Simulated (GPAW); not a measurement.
Crystal: InSb3.

```xyz
4
Lattice="4.8064 0.0000 0.0000 0.0000 4.8064 0.0000 0.0000 0.0000 4.8064" Properties=species:S:1:pos:R:3 pbc="T T T"
Sb    2.4032    2.4032    0.0000
Sb    0.0000    2.4032    2.4032
Sb    2.4032    0.0000    2.4032
In    0.0000    0.0000    0.0000
```

The cell comes from a database or a generator and needn't be the stable form of this composition.

```yaml
Program: GPAW 26.7.0
Task: relaxation of cell and atoms
Functional: PBEsol
Potentials_or_basis: PAW data sets generated in the run's folder for this functional
Cutoff: 600 eV
Basis: pw
k_mesh: 5 × 5 × 5
Occupations: fermi-dirac, width 0.05 eV
Spin: no spin polarisation
```

At the start: pressure -2.8 GPa; volume 27.76 Å³/atom.

Question: Where does the relaxation end?

Answer: Over 4 steps the energy falls by 12.8 meV/atom and the volume is 26.36 Å³/atom (-5.0 %); space group Pm-3m (No. 221, to 0.05 Å).

Step by step:
```
step  energy change (eV)  largest force (eV/Å)  pressure (GPa)  volume (Å³)
   1              0.0000                0.0000           -2.79       111.03
   2             -0.0096                0.0000           -2.54       110.46
   3             -0.0508                0.0000            0.23       105.03
   4             -0.0512                0.0000           -0.01       105.45
```

Final structure:
```cif
data_structure
_symmetry_space_group_name_H-M 'P 1'
_symmetry_Int_Tables_number 1
_cell_length_a 4.7244
_cell_length_b 4.7244
_cell_length_c 4.7244
_cell_angle_alpha 90.000
_cell_angle_beta 90.000
_cell_angle_gamma 90.000
_cell_volume 105.45
loop_
_atom_site_label
_atom_site_type_symbol
_atom_site_fract_x
_atom_site_fract_y
_atom_site_fract_z
_atom_site_occupancy
Sb1 Sb 0.50000 0.50000 0.00000 1
Sb2 Sb 0.00000 0.50000 0.50000 1
Sb3 Sb 0.50000 0.00000 0.50000 1
In1 In 0.00000 0.00000 0.00000 1
```

Caveat: the real-space grid changes only in steps as the cell moves.

Run time: the PBEsol cell relaxation behind this (4 atoms in its input) took 1.9 min (wall time) on one thread of Arm Neoverse V1. The host was shared, so the time is rough.
